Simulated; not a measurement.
**C₉H₁₅Al: a spread of methods and bases**

Aim: run C₉H₁₅Al under a spread of inputs, and see what each costs and gives.

Program: an electronic-structure code, Gaussian basis. Level of theory: the settings change from run to run. These are calculated values, not measurements.

## 1. The molecule

The structure was relaxed beforehand with PBE0-D4 in a triple-zeta def2 set.

SMILES `C=C[CH2][Al]([CH2]C=C)[CH2]C=C`, 25 atoms, charge 0, spin multiplicity 1.

Atoms are counted from 1 here; the program's logs count them from 0.

Bond lengths: C1–C2 1.332 Å, C1–H11 1.083 Å, C1–H12 1.086 Å, C2–C3 1.476 Å, C2–H13 1.090 Å, C3–Al4 1.984 Å, C3–H14 1.097 Å, C3–H15 1.094 Å, Al4–C5 2.057 Å, Al4–C8 1.976 Å, C5–C6 1.438 Å, C5–H16 1.089 Å, C5–H17 1.082 Å, C6–C7 1.372 Å, C6–H18 1.090 Å, C7–H19 1.082 Å, C7–H20 1.090 Å, C8–C9 1.483 Å and more. Angles: C2–C1–H11 121.4°, C2–C1–H12 121.5°, H11–C1–H12 117.0°, C1–C2–C3 126.4°, C1–C2–H13 117.6°, C3–C2–H13 115.9°, C2–C3–Al4 114.7°, C2–C3–H14 111.0°, C2–C3–H15 111.9°, Al4–C3–H14 104.9°, Al4–C3–H15 106.5°, H14–C3–H15 107.3°, C3–Al4–C5 114.5°, C3–Al4–C8 119.8°, C5–Al4–C8 122.3°, Al4–C5–C6 74.5°, Al4–C5–H16 102.7°, Al4–C5–H17 125.7° and more.

## 2. HSE06/def2-TZVPP

Options: multiplicity 3, D4 dispersion, the search for lower states set to full.

The input, in.yaml:

```yaml
crystal:
  periodic: [false, false, false]
  atoms:
    - {symbol: C, position_ang: [-0.419315, -3.154918, -1.085506]}
    - {symbol: C, position_ang: [0.233489, -2.087921, -1.543657]}
    - {symbol: C, position_ang: [0.983042, -1.105951, -0.736791]}
    - {symbol: Al, position_ang: [0.022706, 0.598486, -0.403935]}
    - {symbol: C, position_ang: [-1.532315, 0.969044, -1.698413]}
    - {symbol: C, position_ang: [-2.129247, 0.892776, -0.392605]}
    - {symbol: C, position_ang: [-1.987242, -0.175176, 0.457665]}
    - {symbol: C, position_ang: [0.898924, 2.034040, 0.633813]}
    - {symbol: C, position_ang: [1.194636, 1.525250, 1.995103]}
    - {symbol: C, position_ang: [2.352170, 1.024985, 2.421193]}
    - {symbol: H, position_ang: [-0.973936, -3.806287, -1.750036]}
    - {symbol: H, position_ang: [-0.404059, -3.421024, -0.032439]}
    - {symbol: H, position_ang: [0.186731, -1.887884, -2.613775]}
    - {symbol: H, position_ang: [1.913458, -0.813165, -1.237946]}
    - {symbol: H, position_ang: [1.254257, -1.506070, 0.245049]}
    - {symbol: H, position_ang: [-1.564046, 0.062124, -2.300987]}
    - {symbol: H, position_ang: [-1.684215, 1.883894, -2.256477]}
    - {symbol: H, position_ang: [-2.457306, 1.833060, 0.049569]}
    - {symbol: H, position_ang: [-2.316328, -0.103948, 1.485508]}
    - {symbol: H, position_ang: [-1.761710, -1.168985, 0.071583]}
    - {symbol: H, position_ang: [1.820070, 2.316171, 0.111901]}
    - {symbol: H, position_ang: [0.251087, 2.915356, 0.665973]}
    - {symbol: H, position_ang: [0.355075, 1.523939, 2.690191]}
    - {symbol: H, position_ang: [3.228699, 0.995346, 1.780570]}
    - {symbol: H, position_ang: [2.462274, 0.632755, 3.424847]}
basis:
  gaussian: {orbitals: def2-TZVPP}
magnetization: {spin_polarized: true, initial_magnetization: 2}
hamiltonian: {xc: {name: HSE06}, dispersion: d4}
scf: {lower_state_search: full}
output: {forces: true}
```

Started as:

```bash
$ dft run in.yaml --threads 4 --pin off --events-out ev --progress --plain --max-ram 46080MiB --backend cuda --devices 0, --max-vram 37GiB
```

Log:

```text
Functional definition: HSE06
  name "HSE06"
  cite "Heyd, Scuseria & Ernzerhof, J. Chem. Phys. 118, 8207 (2003) doi:10.1063/1.1564060"
  cite "Krukau, Vydrov, Izmaylov & Scuseria, J. Chem. Phys. 125, 224106 (2006) doi:10.1063/1.2404663"
  cite "Heyd & Scuseria, J. Chem. Phys. 120, 7274 (2004) doi:10.1063/1.1668634"
  cite "Ernzerhof & Perdew, J. Chem. Phys. 109, 3313 (1998) doi:10.1063/1.476928"
  cite "Perdew, Burke & Ernzerhof, Phys. Rev. Lett. 77, 3865 (1996) doi:10.1103/PhysRevLett.77.3865"
  parent pbe
  parameter a = 0.25
  parameter omega = 0.11/bohr
  # The whole range is PBE's own exchange, as in plane waves. The composition of these papers is wPBEh.
  exchange = pbe_x - a*pbe_x_sr(omega) + a*exact_x_sr(omega)
  correlation = pbe_c
2805 factors; their error is unknown
186 factors; integrals over basis functions are off by at most 2.6e-7 eV
mean field evaluation 1: about -16131.8135 eV, gradient 7.3e1 eV
mean field evaluation 2: about -16105.1567 eV, gradient 9.6e1 eV
mean field evaluation 4: about -16154.8296 eV, gradient 1.9e1 eV
mean field evaluation 8: about -16157.7881 eV, gradient 1.0e0 eV
mean field evaluation 16: about -16157.7944 eV, gradient 1.7e-2 eV
mean field evaluation 32: about -16154.6228 eV, gradient 1.5e1 eV
mean field evaluation 64: about -16152.7398 eV, gradient 1.9e1 eV
mean field evaluation 96: about -15810.9296 eV, gradient 2.2e2 eV
mean field evaluation 128: about -16157.3724 eV, gradient 7.3e-2 eV
mean field evaluation 160: about -16157.7008 eV, gradient 2.8e0 eV
mean field evaluation 192: about -16156.8122 eV, gradient 1.1e1 eV
mean field evaluation 224: about -16156.6559 eV, gradient 7.9e0 eV
mean field evaluation 256: about -16154.6630 eV, gradient 1.7e1 eV
mean field evaluation 288: about -16157.7945 eV, gradient 1.1e-2 eV
mean field evaluation 320: about -16157.3665 eV, gradient 9.5e-2 eV
mean field evaluation 352: about -16157.7980 eV, gradient 3.7e-1 eV
mean field -16157.79444511 eV, -593.7879937113 hartree, gradient 4.5e-5 eV, S^2 2.008886; 12 other end points of the search recorded, 0 dependent functions left out
the calculation of the forces begins
reference -16157.79450845 eV, -593.7879960389 hartree; 42, 40 occupied and 489, 491 virtual orbitals, 2805 factors
Total energy: -16158.33484546 eV, -593.8078530579 hartree
Atom 0 at    -0.419315    -3.154918    -1.085506 Å, force    -0.030295    -0.083458     0.000571 eV/Å
Atom 1 at     0.233489    -2.087921    -1.543657 Å, force     0.036533     0.048261     0.014864 eV/Å
Atom 2 at     0.983042    -1.105951    -0.736791 Å, force     0.157454     0.099724    -0.127592 eV/Å
Atom 3 at     0.022706     0.598486    -0.403935 Å, force     0.587300    -0.247228     0.588033 eV/Å
Atom 4 at    -1.532315     0.969044    -1.698413 Å, force    -0.657104    -0.510884    -0.398258 eV/Å
Atom 5 at    -2.129247     0.892776    -0.392605 Å, force    -1.466377     4.906310    -1.885379 eV/Å
Atom 6 at    -1.987242    -0.175176     0.457665 Å, force     1.102921    -3.850144     2.224676 eV/Å
Atom 7 at     0.898924     2.034040     0.633813 Å, force     0.009337     0.144714    -0.158294 eV/Å
Atom 8 at     1.194636     1.525250     1.995103 Å, force    -0.143332    -0.057769    -0.005583 eV/Å
Atom 9 at     2.352170     1.024985     2.421193 Å, force     0.058287    -0.027798     0.004982 eV/Å
Atom 10 at    -0.973936    -3.806287    -1.750036 Å, force    -0.002599     0.017229     0.014450 eV/Å
Atom 11 at    -0.404059    -3.421024    -0.032439 Å, force     0.008742     0.002974    -0.022247 eV/Å
Atom 12 at     0.186731    -1.887884    -2.613775 Å, force     0.004325    -0.010972     0.001763 eV/Å
Atom 13 at     1.913458    -0.813165    -1.237946 Å, force     0.068658    -0.054236    -0.020350 eV/Å
Atom 14 at     1.254257    -1.506070     0.245049 Å, force    -0.011865     0.009564     0.046327 eV/Å
Atom 15 at    -1.564046     0.062124    -2.300987 Å, force     0.185653    -0.132064    -0.223690 eV/Å
Atom 16 at    -1.684215     1.883894    -2.256477 Å, force     0.262861     0.061928     0.025652 eV/Å
Atom 17 at    -2.457306     1.833060     0.049569 Å, force     0.009634    -0.098789    -0.197862 eV/Å
Atom 18 at    -2.316328    -0.103948     1.485508 Å, force     0.041343    -0.098902    -0.017130 eV/Å
Atom 19 at    -1.761710    -1.168985     0.071583 Å, force    -0.250433    -0.095775     0.109770 eV/Å
Atom 20 at     1.820070     2.316171     0.111901 Å, force     0.002431    -0.019766     0.023511 eV/Å
Atom 21 at     0.251087     2.915356     0.665973 Å, force     0.020343    -0.026763     0.010235 eV/Å
Atom 22 at     0.355075     1.523939     2.690191 Å, force     0.029117     0.007096    -0.005079 eV/Å
Atom 23 at     3.228699     0.995346     1.780570 Å, force    -0.019210    -0.001958     0.010771 eV/Å
Atom 24 at     2.462274     0.632755     3.424847 Å, force    -0.003725     0.018706    -0.014142 eV/Å
Dipole moment:    -0.151621     0.237720    -0.149528 e Å
```

Wall time 40 s (1 × H100 (card shared with other runs) with 4 threads of AMD EPYC 7R13, shared host); peak host memory 1.5 GiB.

Largest force 5.457 eV/Å, dipole 1.53 D, ⟨S²⟩ 2.009.

## 3. wPBEh/def2-TZVP

Options: a grid of angular degree 47, relativity set to none, high accuracy.

Edit in.yaml of step 2 so:

```diff
@@ -29,6 +29,5 @@
 basis:
-  gaussian: {orbitals: def2-TZVPP}
-magnetization: {spin_polarized: true, initial_magnetization: 2}
-hamiltonian: {xc: {name: HSE06}, dispersion: d4}
-scf: {lower_state_search: full}
+  gaussian: {orbitals: def2-TZVP, final_grid: {core_spheres: 20, valence_spheres: 16, degree: 47}}
+hamiltonian: {xc: {name: wPBEh}, pseudopotentials: {relativity: none}}
+accuracy: high
 output: {forces: true}
```

The command is unchanged.

Log, shortened:

```text
Functional definition: wPBEh
  name "wPBEh"
  cite "Heyd, Scuseria & Ernzerhof, J. Chem. Phys. 118, 8207 (2003) doi:10.1063/1.1564060"
  cite "Krukau, Vydrov, Izmaylov & Scuseria, J. Chem. Phys. 125, 224106 (2006) doi:10.1063/1.2404663"
  cite "Heyd & Scuseria, J. Chem. Phys. 120, 7274 (2004) doi:10.1063/1.1668634"
  cite "Ernzerhof & Perdew, J. Chem. Phys. 109, 3313 (1998) doi:10.1063/1.476928"
  cite "Perdew, Burke & Ernzerhof, Phys. Rev. Lett. 77, 3865 (1996) doi:10.1103/PhysRevLett.77.3865"
  parent pbe
[...]
7704 factors; integrals over basis functions are off by at most 2.8e-7 eV
175 factors; integrals over basis functions are off by at most 1.9e-9 eV
[...]
mean field -16163.24088294 eV, -593.9881466099 hartree, gradient 3.1e-8 eV, S^2 0.000000; 0 other end points of the search recorded, 0 dependent functions left out
[...]
Atom 15 at    -1.564046     0.062124    -2.300987 Å, force    -0.005094     0.013965    -0.000662 eV/Å
Atom 16 at    -1.684215     1.883894    -2.256477 Å, force    -0.001080    -0.007754     0.000561 eV/Å
Atom 17 at    -2.457306     1.833060     0.049569 Å, force    -0.001720    -0.009098    -0.006102 eV/Å
Atom 18 at    -2.316328    -0.103948     1.485508 Å, force    -0.002937    -0.003876    -0.010136 eV/Å
Atom 19 at    -1.761710    -1.168985     0.071583 Å, force    -0.011309     0.009693     0.010097 eV/Å
Atom 20 at     1.820070     2.316171     0.111901 Å, force    -0.004797     0.003228     0.004659 eV/Å
Atom 21 at     0.251087     2.915356     0.665973 Å, force     0.007814    -0.001466     0.000333 eV/Å
Atom 22 at     0.355075     1.523939     2.690191 Å, force     0.009815     0.003068    -0.001512 eV/Å
Atom 23 at     3.228699     0.995346     1.780570 Å, force    -0.002599     0.001386     0.010708 eV/Å
Atom 24 at     2.462274     0.632755     3.424847 Å, force     0.003277     0.002321    -0.007508 eV/Å
Dipole moment:    -0.253525     0.197340    -0.101255 e Å
```

Wall time 14 s (1 × H100 (card shared with other runs) with 4 threads of AMD EPYC 7R13, shared host); peak host memory 1.9 GiB.

Largest force 0.033 eV/Å, dipole 1.62 D.

## 4. B2GP-PLYP/ANO-RCC-VTZP

This run has charge +1, multiplicity 2, relativity set to none, the search for lower states set to light.

Edit in.yaml of step 3 so:

```diff
@@ -29,5 +29,6 @@
 basis:
-  gaussian: {orbitals: def2-TZVP, final_grid: {core_spheres: 20, valence_spheres: 16, degree: 47}}
-hamiltonian: {xc: {name: wPBEh}, pseudopotentials: {relativity: none}}
-accuracy: high
-output: {forces: true}
+  gaussian: {orbitals: ANO-RCC-VTZP}
+total_charge: 1
+magnetization: {spin_polarized: true, initial_magnetization: 1}
+hamiltonian: {xc: {name: B2GP-PLYP}, pseudopotentials: {relativity: none}}
+scf: {lower_state_search: light}
```

Same command.

Log, shortened:

```text
Functional definition: B2GP-PLYP
  name "B2GP-PLYP"
  cite "Karton, Tarnopolsky, Lamère, Schatz & Martin, J. Phys. Chem. A 112, 12868 (2008) doi:10.1021/jp801805p"
  cite "Becke, Phys. Rev. A 38, 3098 (1988) doi:10.1103/PhysRevA.38.3098"
  cite "Lee, Yang & Parr, Phys. Rev. B 37, 785 (1988) doi:10.1103/PhysRevB.37.785"
[...]
2966 factors; integrals over basis functions are off by at most 1.1e-3 eV
[...]
mean field -16133.95388535 eV, -592.9118693000 hartree, gradient 5.2e-6 eV, S^2 0.802427; 4 other end points of the search recorded, 0 dependent functions left out
14 core orbitals not correlated: weight in the atoms' cores, before any rotation towards them, 1.000 or more for the frozen orbitals, at most 0.000 for the correlated occupied ones
reference -16133.95408230 eV, -592.9118765378 hartree; 27, 26 occupied and 473, 474 virtual orbitals, 2966 factors
second order -49.22393768 eV of doubles, -0.00000000 eV of singles
WARN: the results are in doubt because the basis set is contracted for relativity, which is off
Total energy: -16151.67469987 eV, -593.5630972218 hartree
In doubt: the basis set is contracted for relativity, which is off
```

Run time: 24 s. Hardware: 1 × H100 (card shared with other runs) with 4 threads of AMD EPYC 7R13, shared host; peak host memory 4.3 GiB.

⟨S²⟩ 0.802. The log holds a warning on this run.

## 5. BHLYP/def2-TZVPD

This run has charge +1, multiplicity 2, a point charge of 1.00 e beside it, D3(BJ) dispersion, the search for lower states set to off.

Edit in.yaml of step 4 so:

```diff
@@ -29,6 +29,6 @@
 basis:
-  gaussian: {orbitals: ANO-RCC-VTZP}
+  gaussian: {orbitals: def2-TZVPD, point_charges: [{charge: 1.00, position_ang: [7.116, 0.976, 0.181]}]}
 total_charge: 1
 magnetization: {spin_polarized: true, initial_magnetization: 1}
-hamiltonian: {xc: {name: B2GP-PLYP}, pseudopotentials: {relativity: none}}
-scf: {lower_state_search: light}
+hamiltonian: {xc: {name: BHLYP}, dispersion: d3bj}
+scf: {lower_state_search: off}
```

Launched as before.

Log, shortened:

```text
Functional definition: BHLYP
  name "BHLYP"
  cite "Becke, J. Chem. Phys. 98, 1372 (1993) doi:10.1063/1.464304"
  cite "Becke, Phys. Rev. A 38, 3098 (1988) doi:10.1103/PhysRevA.38.3098"
  cite "Lee, Yang & Parr, Phys. Rev. B 37, 785 (1988) doi:10.1103/PhysRevB.37.785"
[...]
3136 factors; their error is unknown
[...]
mean field -16160.88148974 eV, -593.9014405089 hartree, gradient 4.0e-6 eV, S^2 0.784358; 0 other end points of the search recorded, 0 dependent functions left out
reference -16160.88175342 eV, -593.9014501990 hartree; 41, 40 occupied and 470, 471 virtual orbitals, 3136 factors
Total energy: -16161.80800379 eV, -593.9354892724 hartree
Checks for a lower state left out: stability, starts, cluster_reference, orbital_swaps, neighbouring_geometries, increment
```

Wall time 8.5 s (1 × H100 (card shared with other runs) with 4 threads of AMD EPYC 7R13, shared host); peak host memory 1.3 GiB.

⟨S²⟩ 0.784.

## 6. RPBE/STO-3G

Set apart from the defaults: D4 dispersion, high accuracy.

Edit in.yaml of step 5 so:

```diff
@@ -29,6 +29,4 @@
 basis:
-  gaussian: {orbitals: def2-TZVPD, point_charges: [{charge: 1.00, position_ang: [7.116, 0.976, 0.181]}]}
-total_charge: 1
-magnetization: {spin_polarized: true, initial_magnetization: 1}
-hamiltonian: {xc: {name: BHLYP}, dispersion: d3bj}
-scf: {lower_state_search: off}
+  gaussian: {orbitals: STO-3G}
+hamiltonian: {xc: {name: RPBE}, dispersion: d4}
+accuracy: high
```

Started as:

```bash
$ dft run in.yaml --threads 4 --pin off --events-out ev --progress --plain --max-ram 46080MiB --backend cpu
```

Log:

```text
Functional definition: RPBE
  name "RPBE"
  cite "Hammer, Hansen & Nørskov, Phys. Rev. B 59, 7413 (1999) doi:10.1103/PhysRevB.59.7413"
  cite "Perdew, Burke & Ernzerhof, Phys. Rev. Lett. 77, 3865 (1996) doi:10.1103/PhysRevLett.77.3865"
  parameter kappa = 0.804
  parameter beta = 0.06672455060314922
  exchange = rpbe_x(kappa = kappa, mu = beta*pi^2/3)
  correlation = pbe_c(beta = beta)
1654 factors; integrals over basis functions are off by at most 1.3e-8 eV
mean field evaluation 1: about -15977.5581 eV, gradient 2.7e1 eV
mean field evaluation 2: about -15975.1857 eV, gradient 3.8e1 eV
mean field evaluation 4: about -15979.8246 eV, gradient 2.4e0 eV
mean field evaluation 8: about -15979.5010 eV, gradient 7.4e-2 eV
mean field evaluation 16: about -15979.5011 eV, gradient 2.9e-5 eV
mean field -15979.50105753 eV, -587.2358325692 hartree, gradient 3.7e-8 eV, S^2 0.000000; 0 other end points of the search recorded, 0 dependent functions left out
reference -15979.50106154 eV, -587.2358327166 hartree; 41, 41 occupied and 28, 28 virtual orbitals, 1654 factors
Total energy: -15981.68613045 eV, -587.3161325181 hartree
```

It took 4 s on 4 threads of AMD EPYC 7R13, shared host; peak memory 0.31 GiB.

## 7. B2GP-PLYP/x2c-TZVPPall

Set apart from the defaults: the search for lower states set to light.

Edit in.yaml of step 6 so:

```diff
@@ -29,4 +29,5 @@
 basis:
-  gaussian: {orbitals: STO-3G}
-hamiltonian: {xc: {name: RPBE}, dispersion: d4}
-accuracy: high
+  gaussian: {orbitals: x2c-TZVPPall}
+hamiltonian: {xc: {name: B2GP-PLYP}}
+scf: {lower_state_search: light}
+output: {forces: true}
```

Started as:

```bash
$ dft run in.yaml --threads 4 --pin off --events-out ev --progress --plain --max-ram 46080MiB --backend cuda --devices 0, --max-vram 37GiB
```

Log, shortened:

```text
Functional definition: B2GP-PLYP
  name "B2GP-PLYP"
  cite "Karton, Tarnopolsky, Lamère, Schatz & Martin, J. Phys. Chem. A 112, 12868 (2008) doi:10.1021/jp801805p"
  cite "Becke, Phys. Rev. A 38, 3098 (1988) doi:10.1103/PhysRevA.38.3098"
  cite "Lee, Yang & Parr, Phys. Rev. B 37, 785 (1988) doi:10.1103/PhysRevB.37.785"
[...]
3094 factors; integrals over basis functions are off by at most 9.8e-4 eV
[...]
mean field -16159.48379916 eV, -593.8500763278 hartree, gradient 1.9e-6 eV, S^2 0.000000; 0 other end points of the search recorded, 0 dependent functions left out
14 core orbitals not correlated: weight in the atoms' cores, before any rotation towards them, 1.000 or more for the frozen orbitals, at most 0.000 for the correlated occupied ones
reference -16159.48398810 eV, -593.8500832710 hartree; 27, 27 occupied and 490, 490 virtual orbitals, 3094 factors
[...]
Atom 15 at    -1.564046     0.062124    -2.300987 Å, force    -0.023639     0.146421     0.089057 eV/Å
Atom 16 at    -1.684215     1.883894    -2.256477 Å, force     0.004748    -0.138628     0.096612 eV/Å
Atom 17 at    -2.457306     1.833060     0.049569 Å, force     0.067875    -0.159255    -0.063966 eV/Å
Atom 18 at    -2.316328    -0.103948     1.485508 Å, force     0.039249    -0.001323    -0.166735 eV/Å
Atom 19 at    -1.761710    -1.168985     0.071583 Å, force    -0.049148     0.186988     0.073031 eV/Å
Atom 20 at     1.820070     2.316171     0.111901 Å, force    -0.110635    -0.024573     0.083152 eV/Å
Atom 21 at     0.251087     2.915356     0.665973 Å, force     0.109650    -0.103828     0.016426 eV/Å
Atom 22 at     0.355075     1.523939     2.690191 Å, force     0.145814    -0.002997    -0.098710 eV/Å
Atom 23 at     3.228699     0.995346     1.780570 Å, force    -0.145919     0.014241     0.100737 eV/Å
Atom 24 at     2.462274     0.632755     3.424847 Å, force    -0.023591     0.061947    -0.162502 eV/Å
Dipole moment:    -0.257979     0.191397    -0.087637 e Å
```

It took 10 s on 1 × H100 (card shared with other runs) with 4 threads of AMD EPYC 7R13, shared host; peak host memory 4 GiB.

Largest force 0.323 eV/Å, dipole 1.60 D.

## 8. B3LYP5/def2-TZVPD

Options: high accuracy, the search for lower states set to off.

Edit in.yaml of step 7 so:

```diff
@@ -29,5 +29,6 @@
 basis:
-  gaussian: {orbitals: x2c-TZVPPall}
-hamiltonian: {xc: {name: B2GP-PLYP}}
-scf: {lower_state_search: light}
+  gaussian: {orbitals: def2-TZVPD}
+hamiltonian: {xc: {name: B3LYP5}}
+accuracy: high
+scf: {lower_state_search: off}
 output: {forces: true}
```

The command is unchanged.

Log, shortened:

```text
Functional definition: B3LYP5
  name "B3LYP5"
  cite "Stephens, Devlin, Chabalowski & Frisch, J. Phys. Chem. 98, 11623 (1994) doi:10.1021/j100096a001"
  cite "Becke, Phys. Rev. A 38, 3098 (1988) doi:10.1103/PhysRevA.38.3098"
  cite "Lee, Yang & Parr, Phys. Rev. B 37, 785 (1988) doi:10.1103/PhysRevB.37.785"
  cite "Vosko, Wilk & Nusair, Can. J. Phys. 58, 1200 (1980) doi:10.1139/p80-159"
[...]
8501 factors; integrals over basis functions are off by at most 3.8e-8 eV
[...]
mean field -16169.83920525 eV, -594.2306304822 hartree, gradient 3.0e-8 eV, S^2 0.000000; 0 other end points of the search recorded, 0 dependent functions left out
[...]
reference -16169.83927442 eV, -594.2306330241 hartree; 41, 41 occupied and 470, 470 virtual orbitals, 8501 factors
Total energy: -16169.83927442 eV, -594.2306330241 hartree
[...]
Atom 17 at    -2.457306     1.833060     0.049569 Å, force    -0.006133    -0.036117    -0.021861 eV/Å
Atom 18 at    -2.316328    -0.103948     1.485508 Å, force    -0.000233    -0.018834    -0.031818 eV/Å
Atom 19 at    -1.761710    -1.168985     0.071583 Å, force    -0.070899     0.075312     0.074534 eV/Å
Atom 20 at     1.820070     2.316171     0.111901 Å, force    -0.013654     0.017710     0.009023 eV/Å
Atom 21 at     0.251087     2.915356     0.665973 Å, force     0.022087     0.002596     0.000915 eV/Å
Atom 22 at     0.355075     1.523939     2.690191 Å, force     0.029395     0.007170    -0.013495 eV/Å
Atom 23 at     3.228699     0.995346     1.780570 Å, force    -0.007866    -0.003246     0.037725 eV/Å
Atom 24 at     2.462274     0.632755     3.424847 Å, force     0.016899     0.001939    -0.027184 eV/Å
Dipole moment:    -0.248202     0.202238    -0.106530 e Å
Checks for a lower state left out: stability, starts, cluster_reference, orbital_swaps, neighbouring_geometries, increment
```

Wall time 17 s (1 × H100 (card shared with other runs) with 4 threads of AMD EPYC 7R13, shared host); peak host memory 2.2 GiB.

Largest force 0.230 eV/Å, dipole 1.62 D.

(Continued in part 2 of 2.)
